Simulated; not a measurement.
# CH5FSSi: single points with varied inputs, part 2 of 2

Gaussian basis; the settings change from run to run. The steps go on from the part before.

### 7 B97/def2-TZVPP

This run has a grid of angular degree 11, the search for lower states set to light.

File in.yaml:

```yaml
crystal:
  periodic: [false, false, false]
  atoms:
    - {symbol: F, position_ang: [-0.778791, 0.206153, -1.758984]}
    - {symbol: C, position_ang: [-0.211625, 0.664548, -0.575123]}
    - {symbol: Si, position_ang: [0.805854, -0.721751, 0.232940]}
    - {symbol: S, position_ang: [-1.435856, 1.334081, 0.545792]}
    - {symbol: H, position_ang: [0.423352, 1.520452, -0.827570]}
    - {symbol: H, position_ang: [1.601397, -0.135729, 1.339147]}
    - {symbol: H, position_ang: [1.706536, -1.343319, -0.770871]}
    - {symbol: H, position_ang: [-0.144544, -1.733392, 0.761591]}
    - {symbol: H, position_ang: [-1.877823, 0.162657, 1.036077]}
basis:
  gaussian: {orbitals: def2-TZVPP, final_grid: {core_spheres: 5, valence_spheres: 4, degree: 11}}
hamiltonian: {xc: {name: B97}}
scf: {lower_state_search: light}
output: {forces: true}
```

On the command line:

```console
$ dft run in.yaml --threads 2 --pin off --events-out ev --progress --plain --max-ram 4352MiB
```

Standard output:

```text
Functional definition: B97
  name "B97"
  cite "Becke, J. Chem. Phys. 107, 8554 (1997) doi:10.1063/1.475007"
  parameter cx = 0.1943
  parameter cx0 = 0.8094
  parameter cx1 = 0.5073
  parameter cx2 = 0.7481
  parameter css0 = 0.1737
  parameter css1 = 2.3487
  parameter css2 = -2.4868
  parameter cos0 = 0.9454
  parameter cos1 = 0.7471
  parameter cos2 = -4.5961
  exchange = spin_sum(e_x_unif_s*poly(b97_u_x, cx0, cx1, cx2)) + cx*exact_x
  correlation = spin_sum(e_c_pw_same_spin*poly(b97_u_same, css0, css1, css2))
      + integral(e_c_pw_opposite_spin*poly(b97_u_opposite, cos0, cos1, cos2))
1218 factors; their error is unknown
mean field evaluation 1: about -22544.1574 eV, gradient 3.3e1 eV
mean field evaluation 2: about -22542.4349 eV, gradient 4.4e1 eV
mean field evaluation 4: about -22546.4423 eV, gradient 1.6e0 eV
mean field evaluation 8: about -22546.4798 eV, gradient 1.1e-1 eV
mean field evaluation 16: about -22546.4986 eV, gradient 1.7e-4 eV
mean field -22546.49862845 eV, -828.5685420297 hartree, gradient 5.2e-5 eV, S^2 0.000000; 0 other end points of the search recorded, 0 dependent functions left out
the calculation of the forces begins
reference -22546.49864702 eV, -828.5685427121 hartree; 25, 25 occupied and 191, 191 virtual orbitals, 1218 factors
Total energy: -22546.49864702 eV, -828.5685427121 hartree
Atom 0 at    -0.778791     0.206153    -1.758984 Å, force    -0.061769    -0.092140    -0.276842 eV/Å
Atom 1 at    -0.211625     0.664548    -0.575123 Å, force     0.088323    -0.043663    -0.003703 eV/Å
Atom 2 at     0.805854    -0.721751     0.232940 Å, force     0.073274    -0.137304     0.048330 eV/Å
Atom 3 at    -1.435856     1.334081     0.545792 Å, force    -0.244074     0.251191     0.112698 eV/Å
Atom 4 at     0.423352     1.520452    -0.827570 Å, force     0.090782     0.070319     0.007466 eV/Å
Atom 5 at     1.601397    -0.135729     1.339147 Å, force     0.017793    -0.034000     0.010927 eV/Å
Atom 6 at     1.706536    -1.343319    -0.770871 Å, force     0.002113     0.039925     0.004327 eV/Å
Atom 7 at    -0.144544    -1.733392     0.761591 Å, force     0.039379    -0.013917    -0.015608 eV/Å
Atom 8 at    -1.877823     0.162657     1.036077 Å, force    -0.005821    -0.040412     0.112404 eV/Å
Dipole moment:     0.206903    -0.063172     0.202764 e Å
```

Run time: 4.5 s. Hardware: 2 threads of Arm Neoverse V1, shared host; peak memory 0.52 GiB.

Largest force 0.368 eV/Å, dipole 1.42 D.

### 8 revPBE/cc-pVTZ

Set apart from the defaults: coordinates scaled by 1.05, D4 dispersion.

File in.yaml:

```yaml
crystal:
  periodic: [false, false, false]
  atoms:
    - {symbol: F, position_ang: [-0.817731, 0.216461, -1.846933]}
    - {symbol: C, position_ang: [-0.222206, 0.697776, -0.603879]}
    - {symbol: Si, position_ang: [0.846147, -0.757839, 0.244587]}
    - {symbol: S, position_ang: [-1.507649, 1.400785, 0.573081]}
    - {symbol: H, position_ang: [0.444520, 1.596475, -0.868949]}
    - {symbol: H, position_ang: [1.681466, -0.142515, 1.406104]}
    - {symbol: H, position_ang: [1.791863, -1.410485, -0.809414]}
    - {symbol: H, position_ang: [-0.151771, -1.820062, 0.799671]}
    - {symbol: H, position_ang: [-1.971714, 0.170790, 1.087881]}
basis:
  gaussian: {orbitals: cc-pVTZ}
hamiltonian: {xc: {name: revPBE}, dispersion: d4}
output: {forces: true}
```

Same command.

Standard output:

```text
Functional definition: revPBE
  name "revPBE"
  cite "Zhang & Yang, Phys. Rev. Lett. 80, 890 (1998) doi:10.1103/PhysRevLett.80.890"
  cite "Perdew, Burke & Ernzerhof, Phys. Rev. Lett. 77, 3865 (1996) doi:10.1103/PhysRevLett.77.3865"
  parameter kappa = 1.245
  parameter beta = 0.06672455060314922
  exchange = pbe_x(kappa = kappa, mu = beta*pi^2/3)
  correlation = pbe_c(beta = beta)
1153 factors; their error is unknown
mean field evaluation 1: about -22542.1629 eV, gradient 3.5e1 eV
mean field evaluation 2: about -22536.9848 eV, gradient 5.7e1 eV
mean field evaluation 4: about -22544.9795 eV, gradient 2.5e0 eV
mean field evaluation 8: about -22544.9460 eV, gradient 2.9e-1 eV
mean field evaluation 16: about -22544.9461 eV, gradient 2.9e-5 eV
mean field -22544.94610901 eV, -828.5114879927 hartree, gradient 2.9e-5 eV, S^2 0.000000; 0 other end points of the search recorded, 0 dependent functions left out
the calculation of the forces begins
reference -22544.94615708 eV, -828.5114897594 hartree; 25, 25 occupied and 173, 173 virtual orbitals, 1153 factors
Total energy: -22545.50206633 eV, -828.5319190475 hartree
Atom 0 at    -0.817731     0.216461    -1.846933 Å, force     0.557391     0.452997     1.216394 eV/Å
Atom 1 at    -0.222206     0.697776    -0.603879 Å, force     0.179508     0.198641    -0.224176 eV/Å
Atom 2 at     0.846147    -0.757839     0.244587 Å, force    -0.187059     0.067164    -0.090028 eV/Å
Atom 3 at    -1.507649     1.400785     0.573081 Å, force     0.345544    -1.328366    -0.296272 eV/Å
Atom 4 at     0.444520     1.596475    -0.868949 Å, force    -0.869301    -1.020928     0.265372 eV/Å
Atom 5 at     1.681466    -0.142515     1.406104 Å, force    -0.497837    -0.344480    -0.687304 eV/Å
Atom 6 at     1.791863    -1.410485    -0.809414 Å, force    -0.551137     0.388975     0.610353 eV/Å
Atom 7 at    -0.151771    -1.820062     0.799671 Å, force     0.587444     0.634975    -0.323330 eV/Å
Atom 8 at    -1.971714     0.170790     1.087881 Å, force     0.435446     0.951023    -0.471009 eV/Å
Dipole moment:     0.213086    -0.065867     0.220346 e Å
```

Wall time 3 s (2 threads of Arm Neoverse V1, shared host).

Largest force 1.413 eV/Å, dipole 1.51 D.

### 9 B2PLYP/def2-TZVPD

File in.yaml:

```yaml
crystal:
  periodic: [false, false, false]
  atoms:
    - {symbol: F, position_ang: [-0.778791, 0.206153, -1.758984]}
    - {symbol: C, position_ang: [-0.211625, 0.664548, -0.575123]}
    - {symbol: Si, position_ang: [0.805854, -0.721751, 0.232940]}
    - {symbol: S, position_ang: [-1.435856, 1.334081, 0.545792]}
    - {symbol: H, position_ang: [0.423352, 1.520452, -0.827570]}
    - {symbol: H, position_ang: [1.601397, -0.135729, 1.339147]}
    - {symbol: H, position_ang: [1.706536, -1.343319, -0.770871]}
    - {symbol: H, position_ang: [-0.144544, -1.733392, 0.761591]}
    - {symbol: H, position_ang: [-1.877823, 0.162657, 1.036077]}
basis:
  gaussian: {orbitals: def2-TZVPD}
hamiltonian: {xc: {name: B2PLYP}}
```

The command is unchanged.

Standard output:

```text
Functional definition: B2PLYP
  name "B2PLYP"
  cite "Grimme, J. Chem. Phys. 124, 034108 (2006) doi:10.1063/1.2148954"
  cite "Becke, Phys. Rev. A 38, 3098 (1988) doi:10.1103/PhysRevA.38.3098"
  cite "Lee, Yang & Parr, Phys. Rev. B 37, 785 (1988) doi:10.1103/PhysRevB.37.785"
  parameter a = 0.53
  parameter c = 0.27
  exchange = (1 - a)*b88_x + a*exact_x
  correlation = (1 - c)*lyp_c + c*(mp2_os + mp2_ss)
1418 factors; integrals over basis functions are off by at most 7.3e-4 eV
mean field evaluation 1: about -22533.0068 eV, gradient 2.6e1 eV
mean field evaluation 2: about -22533.0574 eV, gradient 2.6e1 eV
mean field evaluation 4: about -22534.4070 eV, gradient 2.9e0 eV
mean field evaluation 8: about -22534.4264 eV, gradient 1.0e-1 eV
mean field evaluation 16: about -22534.4264 eV, gradient 2.1e-5 eV
mean field -22534.42644488 eV, -828.1248974664 hartree, gradient 2.2e-6 eV, S^2 0.000000; 0 other end points of the search recorded, 0 dependent functions left out
12 core orbitals not correlated: weight in the atoms' cores, before any rotation towards them, 1.000 or more for the frozen orbitals, at most 0.000 for the correlated occupied ones
reference -22534.42663241 eV, -828.1249043579 hartree; 13, 13 occupied and 186, 186 virtual orbitals, 1418 factors
second order -23.62663399 eV of doubles, -0.00000000 eV of singles
Total energy: -22540.80582358 eV, -828.3593353097 hartree
```

Wall time 9 s (2 threads of Arm Neoverse V1, shared host); peak memory 0.56 GiB.

### 10 SVWN5/def2-TZVPD

This run has relativity set to scalar.

in.yaml: that of step 9 with these lines changed.

```diff
@@ -14,2 +14,2 @@
   gaussian: {orbitals: def2-TZVPD}
-hamiltonian: {xc: {name: B2PLYP}}
+hamiltonian: {xc: {name: SVWN5}, pseudopotentials: {relativity: scalar}}
```

Launched as before.

Standard output:

```text
Functional definition: SVWN5
  name "SVWN5"
  cite "Dirac, Proc. Camb. Phil. Soc. 26, 376 (1930) doi:10.1017/S0305004100016108"
  cite "Slater, Phys. Rev. 81, 385 (1951) doi:10.1103/PhysRev.81.385"
  cite "Vosko, Wilk & Nusair, Can. J. Phys. 58, 1200 (1980) doi:10.1139/p80-159"
  exchange = slater_x
  correlation = vwn5_c
1194 factors; their error is unknown
mean field evaluation 1: about -22492.9014 eV, gradient 4.4e1 eV
mean field evaluation 2: about -22483.7163 eV, gradient 7.3e1 eV
mean field evaluation 4: about -22497.4442 eV, gradient 4.8e0 eV
mean field evaluation 8: about -22497.4906 eV, gradient 1.3e-1 eV
mean field evaluation 16: about -22497.4707 eV, gradient 1.0e-4 eV
mean field -22497.47066736 eV, -826.7667976921 hartree, gradient 3.4e-5 eV, S^2 0.000000; 0 other end points of the search recorded, 0 dependent functions left out
reference -22497.47072813 eV, -826.7667999254 hartree; 25, 25 occupied and 186, 186 virtual orbitals, 1194 factors
Total energy: -22497.47072813 eV, -826.7667999254 hartree
Relativity: scalar
```

Run time: 2 s. Hardware: 2 threads of Arm Neoverse V1, shared host; peak memory 0.26 GiB.

### 11 The runs in one table

```
                 level  charge  multiplicity              geometry  functions  energy (eV)   time
rPW86-PBE/x2c-TZVPPall       0             3               relaxed        216   -22619.394   20 s
      B3LYP/cc-pVTZ-DK       1             2               relaxed        198   -22590.751    9 s
       wPBEh/def2-SVPD       1             2               relaxed        134   -22519.850    8 s
     PBEsol/def2-mTZVP      -1             2  shaken, point charge         97   -22492.745  4.2 s
    SVWN5/x2c-TZVPPall       0             1                scaled        216   -22494.935  3.5 s
        B97/def2-TZVPP       0             1               relaxed        216   -22546.499  4.5 s
        revPBE/cc-pVTZ       0             1                scaled        198   -22545.502    3 s
     B2PLYP/def2-TZVPD       0             1               relaxed        211   -22540.806    9 s
      SVWN5/def2-TZVPD       0             1               relaxed        211   -22497.471    2 s
```

### 12 Results

The summary covers parts 1 to 2.

| quantity | value |
| --- | --- |
| runs | 9 |
| quickest | SVWN5/def2-TZVPD, 2 s |
| slowest | rPW86-PBE/x2c-TZVPPall, 20 s |
| spread of total energies, same state and geometry | 49.0 eV |

**Reading.** Run time spans a factor of 10, from SVWN5/def2-TZVPD to rPW86-PBE/x2c-TZVPPall. The jobs differ in tasks and options as well as level. Total energies at one charge and spin differ by 49 eV between levels, so only differences within one level mean anything. Some of these runs are scalar-relativistic and others not, which shifts the totals of all-electron atoms past neon by eV; core potentials, where a basis has them, take the core out of the total altogether. At the PBE0-D4/def2-TZVP geometry and in the same state, runs without warnings or point charges leave forces up to 0.37 eV/Å (B97/def2-TZVPP), against 4.8 eV/Å where the atoms were moved.
